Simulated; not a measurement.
# CH5NSSi: single points with varied inputs

How do the results and run time of CH5NSSi respond when the settings are drawn wide?

Program: an electronic-structure code, Gaussian basis. Level of theory: the settings change from run to run. These are calculated values, not measurements.

### 1 The relaxed structure

An earlier PBE0-D4 in a triple-zeta def2 set relaxation fixed the geometry.

SMILES `[SiH3]/N=C\S`, 9 atoms, charge 0, spin multiplicity 1.

Atoms are counted from 1 here; the program's logs count them from 0.

Bond lengths: Si1–N2 1.723 Å, Si1–H5 1.483 Å, Si1–H6 1.497 Å, Si1–H7 1.483 Å, N2–C3 1.252 Å, C3–S4 1.769 Å, C3–H8 1.097 Å, S4–H9 1.345 Å. Angles: N2–Si1–H5 107.6°, N2–Si1–H6 115.1°, N2–Si1–H7 107.6°, H5–Si1–H6 108.2°, H5–Si1–H7 110.2°, H6–Si1–H7 108.2°, Si1–N2–C3 134.8°, N2–C3–S4 130.8°, N2–C3–H8 120.6°, S4–C3–H8 108.6°, C3–S4–H9 96.7°.

### 2 rPW86-PBE/6-31G*

This run has rVV10 dispersion.

in.yaml

```yaml
crystal:
  periodic: [false, false, false]
  atoms:
    - {symbol: Si, position_ang: [-0.109109, 1.070209, -0.805229]}
    - {symbol: N, position_ang: [0.140951, -0.633166, -0.725478]}
    - {symbol: C, position_ang: [0.218094, -1.470054, 0.202054]}
    - {symbol: S, position_ang: [0.096359, -1.266652, 1.955439]}
    - {symbol: H, position_ang: [-1.319492, 1.307566, -1.628173]}
    - {symbol: H, position_ang: [-0.303219, 1.746822, 0.515488]}
    - {symbol: H, position_ang: [1.079561, 1.667602, -1.460409]}
    - {symbol: H, position_ang: [0.389351, -2.531359, -0.015751]}
    - {symbol: H, position_ang: [-0.103895, 0.062831, 1.944956]}
basis:
  gaussian: {orbitals: "6-31G*"}
hamiltonian: {xc: {name: rPW86-PBE}, dispersion: rvv10}
```

Launch:

```bash
> dft run in.yaml --threads 2 --pin off --events-out ev --progress --plain --max-ram 4352MiB
```

The log of the run:

```text
Functional definition: rPW86-PBE+rVV10
  name "rPW86-PBE+rVV10"
  cite "Murray, Lee & Langreth, J. Chem. Theory Comput. 5, 2754 (2009) doi:10.1021/ct900365q"
  cite "Perdew, Burke & Ernzerhof, Phys. Rev. Lett. 77, 3865 (1996) doi:10.1103/PhysRevLett.77.3865"
  cite "Vydrov & Van Voorhis, J. Chem. Phys. 133, 244103 (2010) doi:10.1063/1.3521275"
  cite "Sabatini, Gorni & de Gironcoli, Phys. Rev. B 87, 041108(R) (2013) doi:10.1103/PhysRevB.87.041108"
  parent "pbe"
  exchange = rpw86_x
  correlation = pbe_c + rvv10(6.3, 0.0093)
983 factors; their error is unknown
mean field evaluation 1: about -21328.7678 eV, gradient 6.6e1 eV
mean field evaluation 2: about -21234.2396 eV, gradient 1.6e2 eV
mean field evaluation 4: about -21337.3999 eV, gradient 2.2e1 eV
mean field evaluation 8: about -21338.6296 eV, gradient 1.1e-1 eV
mean field evaluation 16: about -21338.5608 eV, gradient 7.8e-4 eV
mean field -21338.56082422 eV, -784.1776464942 hartree, gradient 3.7e-5 eV, S^2 0.000000; 0 other end points of the search recorded, 0 dependent functions left out
reference -21338.56092352 eV, -784.1776501432 hartree; 24, 24 occupied and 54, 54 virtual orbitals, 983 factors
Total energy: -21338.56092352 eV, -784.1776501432 hartree
```

Run time: 4.1 s. Hardware: 2 threads of Arm Neoverse V2, shared host; peak memory 0.42 GiB.

### 3 LC-wPBE/cc-pVTZ-DK

Set apart from the defaults: relativity set to scalar, high accuracy.

Changes to in.yaml since step 2:

```diff
@@ -13,3 +13,4 @@
 basis:
-  gaussian: {orbitals: "6-31G*"}
-hamiltonian: {xc: {name: rPW86-PBE}, dispersion: rvv10}
+  gaussian: {orbitals: cc-pVTZ-DK}
+hamiltonian: {xc: {name: LC-wPBE}, pseudopotentials: {relativity: scalar}}
+accuracy: high
```

Same command.

The log of the run, cut to the lines that bear on the results:

```text
Functional definition: LC-wPBE
  name "LC-wPBE"
  cite "Vydrov & Scuseria, J. Chem. Phys. 125, 234109 (2006) doi:10.1063/1.2409292"
  cite "Heyd & Scuseria, J. Chem. Phys. 120, 7274 (2004) doi:10.1063/1.1668634"
  cite "Ernzerhof & Perdew, J. Chem. Phys. 109, 3313 (1998) doi:10.1063/1.476928"
  cite "Perdew, Burke & Ernzerhof, Phys. Rev. Lett. 77, 3865 (1996) doi:10.1103/PhysRevLett.77.3865"
  parent pbe
[...]
3512 factors; integrals over basis functions are off by at most 4.0e-9 eV
714 factors; integrals over basis functions are off by at most 2.5e-9 eV
[...]
mean field -21362.91938540 eV, -785.0728071067 hartree, gradient 4.7e-8 eV, S^2 0.000000; 0 other end points of the search recorded, 0 dependent functions left out
reference -21362.91938540 eV, -785.0728071067 hartree; 24, 24 occupied and 174, 174 virtual orbitals, 3512 factors
Total energy: -21362.91938540 eV, -785.0728071067 hartree
Relativity: scalar
```

It took 13 s on 2 threads of Arm Neoverse V2, shared host; peak memory 1.1 GiB.

### 4 RPBE/cc-pVDZ

This run has charge +1, multiplicity 2, atoms shaken by 0.08 Å.

in.yaml

```yaml
crystal:
  periodic: [false, false, false]
  atoms:
    - {symbol: Si, position_ang: [-0.157974, 1.145000, -0.854838]}
    - {symbol: N, position_ang: [0.135637, -0.630316, -0.781930]}
    - {symbol: C, position_ang: [0.216596, -1.449220, 0.209603]}
    - {symbol: S, position_ang: [0.036418, -1.139784, 1.968628]}
    - {symbol: H, position_ang: [-1.330038, 1.017604, -1.742840]}
    - {symbol: H, position_ang: [-0.282286, 1.768364, 0.357306]}
    - {symbol: H, position_ang: [1.105508, 1.695894, -1.469858]}
    - {symbol: H, position_ang: [0.448865, -2.454961, -0.135167]}
    - {symbol: H, position_ang: [-0.221326, 0.070080, 1.925365]}
basis:
  gaussian: {orbitals: cc-pVDZ}
total_charge: 1
magnetization: {spin_polarized: true, initial_magnetization: 1}
hamiltonian: {xc: {name: RPBE}}
```

Same command.

The log of the run:

```text
Functional definition: RPBE
  name "RPBE"
  cite "Hammer, Hansen & Nørskov, Phys. Rev. B 59, 7413 (1999) doi:10.1103/PhysRevB.59.7413"
  cite "Perdew, Burke & Ernzerhof, Phys. Rev. Lett. 77, 3865 (1996) doi:10.1103/PhysRevLett.77.3865"
  parameter kappa = 0.804
  parameter beta = 0.06672455060314922
  exchange = rpbe_x(kappa = kappa, mu = beta*pi^2/3)
  correlation = pbe_c(beta = beta)
1157 factors; their error is unknown
mean field evaluation 1: about -21289.9639 eV, gradient 6.1e1 eV
mean field evaluation 2: about -21087.6523 eV, gradient 1.6e2 eV
mean field evaluation 4: about -21308.2562 eV, gradient 1.9e1 eV
mean field evaluation 8: about -21310.1214 eV, gradient 2.7e-1 eV
mean field evaluation 16: about -21310.0866 eV, gradient 1.5e-2 eV
mean field evaluation 32: about -21310.0700 eV, gradient 3.9e-1 eV
mean field -21310.08663609 eV, -783.1312393810 hartree, gradient 1.0e-5 eV, S^2 0.755740; 4 other end points of the search recorded, 0 dependent functions left out
reference -21310.08667108 eV, -783.1312406665 hartree; 24, 23 occupied and 65, 66 virtual orbitals, 1157 factors
Total energy: -21310.08667108 eV, -783.1312406665 hartree
```

It took 3.3 s on 2 threads of Arm Neoverse V2, shared host; peak memory 0.42 GiB.

⟨S²⟩ 0.756.

### 5 MP2/x2c-TZVPPall

Options: coordinates scaled by 1.12, finite nuclei, correlated electrons set to all, the search for lower states set to off.

in.yaml

```yaml
crystal:
  periodic: [false, false, false]
  atoms:
    - {symbol: Si, position_ang: [-0.122202, 1.198634, -0.901856]}
    - {symbol: N, position_ang: [0.157865, -0.709146, -0.812535]}
    - {symbol: C, position_ang: [0.244265, -1.646461, 0.226300]}
    - {symbol: S, position_ang: [0.107922, -1.418651, 2.190092]}
    - {symbol: H, position_ang: [-1.477831, 1.464474, -1.823554]}
    - {symbol: H, position_ang: [-0.339606, 1.956441, 0.577347]}
    - {symbol: H, position_ang: [1.209109, 1.867714, -1.635658]}
    - {symbol: H, position_ang: [0.436073, -2.835122, -0.017641]}
    - {symbol: H, position_ang: [-0.116362, 0.070371, 2.178351]}
basis:
  gaussian: {orbitals: x2c-TZVPPall, nuclear_model: gaussian}
hamiltonian: {xc: {name: HF}}
correlation: {method: mp2, electrons: all}
scf: {lower_state_search: off}
output: {forces: true}
```

Launched as before.

The log of the run, cut to the lines that bear on the results:

```text
Functional definition: HF
  name "HF"
  cite "Fock, Z. Phys. 61, 126 (1930) doi:10.1007/BF01340294"
  parent pbe
[...]
1272 factors; integrals over basis functions are off by at most 1.1e-3 eV
[...]
mean field -21316.01595657 eV, -783.3491378895 hartree, gradient 2.9e-6 eV, S^2 0.000000; 0 other end points of the search recorded, 0 dependent functions left out; unrestricted orbitals would lower it
reference -21316.01595657 eV, -783.3491378895 hartree; 24, 24 occupied and 192, 192 virtual orbitals, 1272 factors
second order -28.39285349 eV of doubles, -0.00000000 eV of singles
[...]
Total energy: -21344.40881006 eV, -784.3925560097 hartree
Relativity: scalar
Atom 0 at    -0.122202     1.198634    -0.901856 Å, force     0.026007    -0.271576     0.368173 eV/Å
Atom 1 at     0.157865    -0.709146    -0.812535 Å, force     0.101937    -2.117132     4.163745 eV/Å
Atom 2 at     0.244265    -1.646461     0.226300 Å, force    -0.209996     2.343794    -2.634693 eV/Å
Atom 3 at     0.107922    -1.418651     2.190092 Å, force    -0.260868     2.638234    -2.658835 eV/Å
Atom 4 at    -1.477831     1.464474    -1.823554 Å, force     2.107786    -0.553511     1.399031 eV/Å
Atom 5 at    -0.339606     1.956441     0.577347 Å, force     0.326728    -1.166253    -2.161282 eV/Å
Atom 6 at     1.209109     1.867714    -1.635658 Å, force    -2.025066    -1.170160     1.108562 eV/Å
Atom 7 at     0.436073    -2.835122    -0.017641 Å, force    -0.533804     3.337733     0.577729 eV/Å
Atom 8 at    -0.116362     0.070371     2.178351 Å, force     0.467275    -3.041129    -0.162430 eV/Å
Dipole moment:    -0.021783     0.131229     0.041828 e Å
Checks for a lower state left out: starts, cluster_reference, orbital_swaps, neighbouring_geometries, increment
```

It took 9 s on 2 threads of Arm Neoverse V2, shared host; peak memory 0.61 GiB.

Largest force 4.672 eV/Å, dipole 0.67 D.

### 6 rPW86-PBE/aug-pcseg-2

This run has D3(BJ) with three-body dispersion.

in.yaml

```yaml
crystal:
  periodic: [false, false, false]
  atoms:
    - {symbol: Si, position_ang: [-0.109109, 1.070209, -0.805229]}
    - {symbol: N, position_ang: [0.140951, -0.633166, -0.725478]}
    - {symbol: C, position_ang: [0.218094, -1.470054, 0.202054]}
    - {symbol: S, position_ang: [0.096359, -1.266652, 1.955439]}
    - {symbol: H, position_ang: [-1.319492, 1.307566, -1.628173]}
    - {symbol: H, position_ang: [-0.303219, 1.746822, 0.515488]}
    - {symbol: H, position_ang: [1.079561, 1.667602, -1.460409]}
    - {symbol: H, position_ang: [0.389351, -2.531359, -0.015751]}
    - {symbol: H, position_ang: [-0.103895, 0.062831, 1.944956]}
basis:
  gaussian: {orbitals: aug-pcseg-2}
hamiltonian: {xc: {name: rPW86-PBE}, dispersion: d3bjatm}
output: {forces: true}
```

Same command.

The log of the run, cut to the lines that bear on the results:

```text
Functional definition: rPW86-PBE
  name "rPW86-PBE"
  cite "Murray, Lee & Langreth, J. Chem. Theory Comput. 5, 2754 (2009) doi:10.1021/ct900365q"
  cite "Perdew, Burke & Ernzerhof, Phys. Rev. Lett. 77, 3865 (1996) doi:10.1103/PhysRevLett.77.3865"
  parent pbe
[...]
1353 factors; their error is unknown
[...]
mean field -21347.03360240 eV, -784.4890153491 hartree, gradient 1.5e-5 eV, S^2 0.000000; 0 other end points of the search recorded, 0 dependent functions left out
[...]
reference -21347.03376882 eV, -784.4890214649 hartree; 24, 24 occupied and 283, 283 virtual orbitals, 1353 factors
Total energy: -21347.25219330 eV, -784.4970484167 hartree
Atom 0 at    -0.109109     1.070209    -0.805229 Å, force    -0.046612     0.331876    -0.073231 eV/Å
Atom 1 at     0.140951    -0.633166    -0.725478 Å, force    -0.002616     0.245448    -0.655786 eV/Å
Atom 2 at     0.218094    -1.470054     0.202054 Å, force     0.085473    -0.586435     0.096573 eV/Å
Atom 3 at     0.096359    -1.266652     1.955439 Å, force     0.001800    -0.226259     0.606461 eV/Å
Atom 4 at    -1.319492     1.307566    -1.628173 Å, force    -0.049134     0.015147    -0.035954 eV/Å
Atom 5 at    -0.303219     1.746822     0.515488 Å, force    -0.010252     0.038878     0.072738 eV/Å
Atom 6 at     1.079561     1.667602    -1.460409 Å, force     0.046960     0.029354    -0.029806 eV/Å
Atom 7 at     0.389351    -2.531359    -0.015751 Å, force     0.013714    -0.101363     0.006787 eV/Å
Atom 8 at    -0.103895     0.062831     1.944956 Å, force    -0.039333     0.253354     0.012220 eV/Å
Dipole moment:    -0.012432     0.028790     0.155859 e Å
```

Wall time 15 s (2 threads of Arm Neoverse V2, shared host); peak memory 0.5 GiB.

Largest force 0.700 eV/Å, dipole 0.76 D.

(Part 1 of 2 ends here.)
